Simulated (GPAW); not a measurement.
# HfRu (Pm-3m) in GPAW: convergence with k mesh, part 2 of 2

GPAW 26.7.0. Earlier steps stand in the parts before.

### 8 With k mesh 9 × 9 × 9

File run.py:

```python
import json
import numpy as np
import spglib
from ase.calculators.mixing import SumCalculator
from ase.constraints import FixSymmetry
from ase.filters import FrechetCellFilter
from ase.io import write
from ase.optimize import BFGS
from ase.spacegroup import crystal
from ase.stress import full_3x3_to_voigt_6_stress, voigt_6_to_full_3x3_strain, voigt_6_to_full_3x3_stress
from ase.units import GPa
from dftd3.ase import DFTD3
from gpaw import GPAW, PW

# Hf 1a
# Ru 1b
atoms = crystal(['Hf', 'Ru'],
                basis=[[0.0, 0.0, 0.0],
                       [0.5, 0.5, 0.5]],
                spacegroup=221, setting=1,  # Pm-3m
                cellpar=[3.233, 3.233, 3.233, 90.0, 90.0, 90.0],
                primitive_cell=True)

calc = GPAW(mode=PW(450),
            xc='revPBE',
            kpts={'size': (9, 9, 9), 'gamma': True},
            occupations={'name': 'fermi-dirac', 'width': 0.05},
            setups={'Ru': '8'},
            nbands=-13,
            convergence={'density': 1e-06, 'eigenstates': 1e-09},
            maxiter=150,
            symmetry={'tolerance': 0.001},
            txt='gpaw.txt')
atoms.calc = SumCalculator([calc, DFTD3(method='revpbe', damping='d3op')])
atoms.set_constraint(FixSymmetry(atoms))
BFGS(FrechetCellFilter(atoms), trajectory='relax.traj', logfile='-').run(fmax=0.005, steps=40)
atoms.set_constraint()
energy = atoms.get_potential_energy()
forces = atoms.get_forces()
stress = atoms.get_stress()
calc.write('gs.gpw')
write('result.traj', atoms)
print('Cell:', atoms.cell.cellpar().round(4))
print(atoms.get_scaled_positions().round(5))

gpts = tuple(int(n) for n in calc.get_number_of_grid_points())
cell = atoms.cell[:].T
dataset = spglib.get_symmetry((atoms.cell[:], atoms.get_scaled_positions(), atoms.numbers), symprec=1e-4)
rotations = [cell @ w @ np.linalg.inv(cell) for w in dataset['rotations']]
strains, clamped, relaxed = [], [], []
for v in [0, 3]:
    for e in (-0.005, 0.005):
        voigt = np.zeros(6)
        voigt[v] = e
        F = voigt_6_to_full_3x3_strain(voigt)
        a = atoms.copy()
        a.set_cell(atoms.cell[:] @ F, scale_atoms=True)
        c = GPAW(mode=PW(450),
                 xc='revPBE',
                 kpts={'size': (9, 9, 9), 'gamma': True},
                 occupations={'name': 'fermi-dirac', 'width': 0.05},
                 setups={'Ru': '8'},
                 nbands=-13,
                 convergence={'density': 1e-06, 'eigenstates': 1e-09},
                 maxiter=150,
                 symmetry={'tolerance': 0.001},
                 gpts=gpts,
                 txt=f'strain-{v}{e:+.3f}.txt')
        a.calc = SumCalculator([c, DFTD3(method='revpbe', damping='d3op')])
        s0 = s1 = a.get_stress() - stress
        BFGS(a, logfile=None).run(fmax=0.003, steps=25)
        s1 = a.get_stress() - stress
        print(v, e, 'clamped', (s0 / GPa).round(3), 'relaxed', (s1 / GPa).round(3), flush=True)
        for R in rotations:  # images under the point group
            eps = R @ (F - np.eye(3)) @ R.T
            strains.append(full_3x3_to_voigt_6_stress(eps) * [1, 1, 1, 2, 2, 2])
            for s, rows in ((s0, clamped), (s1, relaxed)):
                rows.append(full_3x3_to_voigt_6_stress(R @ voigt_6_to_full_3x3_stress(s) @ R.T))

C0, C = (np.linalg.lstsq(np.array(strains), np.array(s), rcond=None)[0].T / GPa for s in (clamped, relaxed))
print('Clamped-ion Cij (GPa):')
print(C0.round(1))
print('Relaxed-ion Cij (GPa):')
print(C.round(1))
json.dump({'clamped': C0.tolist(), 'relaxed': C.tolist()}, open('elastic.json', 'w'))
```

Potentials or basis: the program's PAW data sets (release 1.2.1) made for this functional, other valence, pw.

On the command line:

```console
OMP_NUM_THREADS=1 python run.py
```

gpaw.txt:

```text
__  _  _
 | _ |_)|_||  |
 |__||  | ||/\| - 26.7.0

Input parameters:
  mode=PW(ecut=450.00000000000006),
  convergence={'density': 1e-06, 'eigenstates': 1e-09},
  kpts=MonkhorstPack(size=(9, 9, 9), gamma=True),
  maxiter=150,
  nbands=-13,
  occupations=Occupations(name='fermi-dirac', width=0.05),
  setups={'Ru': '8'},
  symmetry=Symmetry(tolerance=0.001),
  xc=XC(name='revPBE')

Diagonalizing LCAO Hamiltonian
Converting LCAO to pw mode
   .-------.
  /|       |
 * |       |
 | |  Ru   |
 | .-------.
 |/       /
 Hf------*

Atoms  # Å, Bohr magnetons
|   | symbol |        x |        y |        z |    initial magnetic moments |
|---|--------|----------|----------|----------|-----------------------------|
| 0 |     Hf | 0.000000 | 0.000000 | 0.000000 | ( 0.0000,  0.0000,  0.0000) |
| 1 |     Ru | 1.616500 | 1.616500 | 1.616500 | ( 0.0000,  0.0000,  0.0000) |

Unit cell  # Å
| periodic |        x |        y |        z |  lengths |    angles |
|----------|----------|----------|----------|----------|-----------|
|      yes | 3.233000 | 0.000000 | 0.000000 | 3.233000 | 90.000000 |
|      yes | 0.000000 | 3.233000 | 0.000000 | 3.233000 | 90.000000 |
|      yes | 0.000000 | 0.000000 | 3.233000 | 3.233000 | 90.000000 |

Number of symmetries: 48
Symmetry operations  # r_c * U_cc + t_c -> r_c
|    | kind |            matrix            |
|----|------|------------------------------|
|  0 |  E   |  1, 0, 0,  0, 1, 0,  0, 0, 1 |
|  1 |  σ   |  1, 0, 0,  0, 1, 0,  0, 0,-1 |
|  2 |  σ   |  1, 0, 0,  0, 0, 1,  0, 1, 0 |
|  3 |  C4  |  1, 0, 0,  0, 0, 1,  0,-1, 0 |
|  4 |  C4  |  1, 0, 0,  0, 0,-1,  0, 1, 0 |
|  5 |  σ   |  1, 0, 0,  0, 0,-1,  0,-1, 0 |
|  6 |  σ   |  1, 0, 0,  0,-1, 0,  0, 0, 1 |
|  7 |  C2  |  1, 0, 0,  0,-1, 0,  0, 0,-1 |
|  8 |  σ   |  0, 1, 0,  1, 0, 0,  0, 0, 1 |
|  9 |  C2  |  0, 1, 0,  1, 0, 0,  0, 0,-1 |
| 10 |  C3  |  0, 1, 0,  0, 0, 1,  1, 0, 0 |
| 11 |  S6  |  0, 1, 0,  0, 0, 1, -1, 0, 0 |
| 12 |  S6  |  0, 1, 0,  0, 0,-1,  1, 0, 0 |
| 13 |  C3  |  0, 1, 0,  0, 0,-1, -1, 0, 0 |
| 14 |  C4  |  0, 1, 0, -1, 0, 0,  0, 0, 1 |
| 15 |  S4  |  0, 1, 0, -1, 0, 0,  0, 0,-1 |
| 16 |  C3  |  0, 0, 1,  1, 0, 0,  0, 1, 0 |
| 17 |  S6  |  0, 0, 1,  1, 0, 0,  0,-1, 0 |
| 18 |  σ   |  0, 0, 1,  0, 1, 0,  1, 0, 0 |
| 19 |  C4  |  0, 0, 1,  0, 1, 0, -1, 0, 0 |
| 20 |  C2  |  0, 0, 1,  0,-1, 0,  1, 0, 0 |
| 21 |  S4  |  0, 0, 1,  0,-1, 0, -1, 0, 0 |
[... 216 lines left out ...]
No gap
No difference between direct/indirect transitions

Stress tensor  # eV/Ang^3
|         x |         y |         z |
|-----------|-----------|-----------|
| -0.043428 |  0.000000 |  0.000000 |
|  0.000000 | -0.043428 |  0.000000 |
|  0.000000 |  0.000000 | -0.043428 |

Forces  # eV/Ang
|        x |        y |       z |
|----------|----------|---------|
| -0.00000 | -0.00000 | 0.00000 |  # Hf   0
|  0.00000 |  0.00000 | 0.00000 |  # Ru   1

Interpolating wave functions to new cell
   .-------.
  /|       |
 * |       |
 | |  Ru   |
 | .-------.
 |/       /
 Hf------*

Atoms  # Å, Bohr magnetons
|   | symbol |        x |        y |        z |    initial magnetic moments |
|---|--------|----------|----------|----------|-----------------------------|
| 0 |     Hf | 0.000000 | 0.000000 | 0.000000 | ( 0.0000,  0.0000,  0.0000) |
| 1 |     Ru | 1.615908 | 1.615908 | 1.615908 | ( 0.0000,  0.0000,  0.0000) |

Unit cell  # Å
| periodic |        x |        y |        z |  lengths |    angles |
|----------|----------|----------|----------|----------|-----------|
|      yes | 3.231816 | 0.000000 | 0.000000 | 3.231816 | 90.000000 |
|      yes | 0.000000 | 3.231816 | 0.000000 | 3.231816 | 90.000000 |
|      yes | 0.000000 | 0.000000 | 3.231816 | 3.231816 | 90.000000 |

Number of symmetries: 48
Symmetry operations  # r_c * U_cc + t_c -> r_c
|    | kind |            matrix            |
|----|------|------------------------------|
|  0 |  E   |  1, 0, 0,  0, 1, 0,  0, 0, 1 |
|  1 |  σ   |  1, 0, 0,  0, 1, 0,  0, 0,-1 |
|  2 |  σ   |  1, 0, 0,  0, 0, 1,  0, 1, 0 |
|  3 |  C4  |  1, 0, 0,  0, 0, 1,  0,-1, 0 |
|  4 |  C4  |  1, 0, 0,  0, 0,-1,  0, 1, 0 |
|  5 |  σ   |  1, 0, 0,  0, 0,-1,  0,-1, 0 |
|  6 |  σ   |  1, 0, 0,  0,-1, 0,  0, 0, 1 |
|  7 |  C2  |  1, 0, 0,  0,-1, 0,  0, 0,-1 |
|  8 |  σ   |  0, 1, 0,  1, 0, 0,  0, 0, 1 |
|  9 |  C2  |  0, 1, 0,  1, 0, 0,  0, 0,-1 |
| 10 |  C3  |  0, 1, 0,  0, 0, 1,  1, 0, 0 |
| 11 |  S6  |  0, 1, 0,  0, 0, 1, -1, 0, 0 |
| 12 |  S6  |  0, 1, 0,  0, 0,-1,  1, 0, 0 |
| 13 |  C3  |  0, 1, 0,  0, 0,-1, -1, 0, 0 |
| 14 |  C4  |  0, 1, 0, -1, 0, 0,  0, 0, 1 |
| 15 |  S4  |  0, 1, 0, -1, 0, 0,  0, 0,-1 |
| 16 |  C3  |  0, 0, 1,  1, 0, 0,  0, 1, 0 |
| 17 |  S6  |  0, 0, 1,  1, 0, 0,  0,-1, 0 |
| 18 |  σ   |  0, 0, 1,  0, 1, 0,  1, 0, 0 |
| 19 |  C4  |  0, 0, 1,  0, 1, 0, -1, 0, 0 |
| 20 |  C2  |  0, 0, 1,  0,-1, 0,  1, 0, 0 |
| 21 |  S4  |  0, 0, 1,  0,-1, 0, -1, 0, 0 |
[... 214 lines left out ...]
No gap
No difference between direct/indirect transitions

Stress tensor  # eV/Ang^3
|         x |         y |         z |
|-----------|-----------|-----------|
| -0.044948 |  0.000000 |  0.000000 |
|  0.000000 | -0.044948 |  0.000000 |
|  0.000000 |  0.000000 | -0.044948 |

Forces  # eV/Ang
|        x |        y |        z |
|----------|----------|----------|
| -0.00000 | -0.00000 | -0.00000 |  # Hf   0
| -0.00000 | -0.00000 | -0.00000 |  # Ru   1

Interpolating wave functions to new cell

            Ru

       Hf

Atoms  # Å, Bohr magnetons
|   | symbol |        x |        y |        z |    initial magnetic moments |
|---|--------|----------|----------|----------|-----------------------------|
| 0 |     Hf | 0.000000 | 0.000000 | 0.000000 | ( 0.0000,  0.0000,  0.0000) |
| 1 |     Ru | 1.615232 | 1.615232 | 1.615232 | ( 0.0000,  0.0000,  0.0000) |

Unit cell  # Å
| periodic |         x |        y |        z |  lengths |    angles |
|----------|-----------|----------|----------|----------|-----------|
|      yes |  3.230465 | 0.000000 | 0.000000 | 3.230465 | 90.000000 |
|      yes |  0.000000 | 3.230465 | 0.000000 | 3.230465 | 90.000000 |
|      yes | -0.000000 | 0.000000 | 3.230465 | 3.230465 | 90.000000 |

Number of symmetries: 48
Symmetry operations  # r_c * U_cc + t_c -> r_c
|    | kind |            matrix            |
|----|------|------------------------------|
|  0 |  E   |  1, 0, 0,  0, 1, 0,  0, 0, 1 |
|  1 |  σ   |  1, 0, 0,  0, 1, 0,  0, 0,-1 |
|  2 |  σ   |  1, 0, 0,  0, 0, 1,  0, 1, 0 |
|  3 |  C4  |  1, 0, 0,  0, 0, 1,  0,-1, 0 |
|  4 |  C4  |  1, 0, 0,  0, 0,-1,  0, 1, 0 |
|  5 |  σ   |  1, 0, 0,  0, 0,-1,  0,-1, 0 |
|  6 |  σ   |  1, 0, 0,  0,-1, 0,  0, 0, 1 |
|  7 |  C2  |  1, 0, 0,  0,-1, 0,  0, 0,-1 |
|  8 |  σ   |  0, 1, 0,  1, 0, 0,  0, 0, 1 |
|  9 |  C2  |  0, 1, 0,  1, 0, 0,  0, 0,-1 |
| 10 |  C3  |  0, 1, 0,  0, 0, 1,  1, 0, 0 |
| 11 |  S6  |  0, 1, 0,  0, 0, 1, -1, 0, 0 |
| 12 |  S6  |  0, 1, 0,  0, 0,-1,  1, 0, 0 |
| 13 |  C3  |  0, 1, 0,  0, 0,-1, -1, 0, 0 |
| 14 |  C4  |  0, 1, 0, -1, 0, 0,  0, 0, 1 |
| 15 |  S4  |  0, 1, 0, -1, 0, 0,  0, 0,-1 |
| 16 |  C3  |  0, 0, 1,  1, 0, 0,  0, 1, 0 |
| 17 |  S6  |  0, 0, 1,  1, 0, 0,  0,-1, 0 |
| 18 |  σ   |  0, 0, 1,  0, 1, 0,  1, 0, 0 |
| 19 |  C4  |  0, 0, 1,  0, 1, 0, -1, 0, 0 |
| 20 |  C2  |  0, 0, 1,  0,-1, 0,  1, 0, 0 |
| 21 |  S4  |  0, 0, 1,  0,-1, 0, -1, 0, 0 |
[... 214 lines left out ...]
No gap
No difference between direct/indirect transitions

Stress tensor  # eV/Ang^3
|         x |         y |         z |
|-----------|-----------|-----------|
| -0.046678 |  0.000000 |  0.000000 |
|  0.000000 | -0.046678 |  0.000000 |
|  0.000000 |  0.000000 | -0.046678 |

Forces  # eV/Ang
|       x |       y |       z |
|---------|---------|---------|
| 0.00000 | 0.00000 | 0.00000 |  # Hf   0
| 0.00000 | 0.00000 | 0.00000 |  # Ru   1

# Writing to gs.gpw (mode='')
```

Wall time 2.3 min (1 thread of Arm Neoverse V1, shared host); peak memory 0.29 GiB.

Results:

| Item | Value |
| --- | --- |
| Free energy | -18.7797 eV |
| Relaxed volume | 16.86 Å³/atom |
| Relaxed cell | a = 3.230 Å, b = 3.230 Å, c = 3.230 Å, α = 90.00°, β = 90.00°, γ = 90.00° |
| Space group after relaxing (to 0.05 Å) | Pm-3m (No. 221) |
| Pressure after relaxing | 0.0 GPa |
| Band gap on the k mesh | none (metal or under the smearing width) |
| Elastic constants C11, C12, C44 | 384, 119, 88 GPa |
| Voigt bulk modulus | 207 GPa |
| Bulk modulus (Hill) | 207 GPa |
| Shear modulus (Hill) | 104 GPa |
| Young's modulus | 267 GPa |
| Poisson's ratio (from the elastic constants) | 0.29 |
| Dispersion energy per atom | -0.740 eV |

### 9 The series at a glance

| k mesh | energy less the tightest run, at zero smearing (meV/atom) | gap on the mesh (eV) | SCF cycles | CPU time (s) | peak memory (GiB) |
| --- | --- | --- | --- | --- | --- |
| 2 × 2 × 2 | 809.77 | 0.000 | 15 | 25 | 0.19 |
| 3 × 3 × 3 | -107.73 | 0.985 | 11 | 20 | 0.18 |
| 4 × 4 × 4 | 65.25 | 0.000 | 11 | 37 | 0.21 |
| 5 × 5 × 5 | -24.95 | 0.000 | 11 | 41 | 0.2 |
| 6 × 6 × 6 | 28.40 | 0.000 | 12 | 74 | 0.25 |
| 7 × 7 × 7 | -4.92 | 0.000 | 11 | 68 | 0.23 |
| 9 × 9 × 9 | 0.00 | 0.000 | 11 | 140 | 0.29 |

Against the tightest run, the gap on the mesh stays within 0.01 eV from 4 × 4 × 4 on. Not settled before the last step: the energy (to 1 meV/atom). Meshes of other sizes hit other points, so gaps and Fermi surfaces needn't settle smoothly. The tightest run that finished is the yardstick and may itself not be fully converged.

Caveats: the cutoff is short for stress and forces, so pressures can be off by a GPa or more; the density grid can change from cell to cell, which puts small steps into energies and stress; elastic constants of metals need much finer meshes, so these are rough; pairwise dispersion overbinds metals, which lowers pressure and volume.
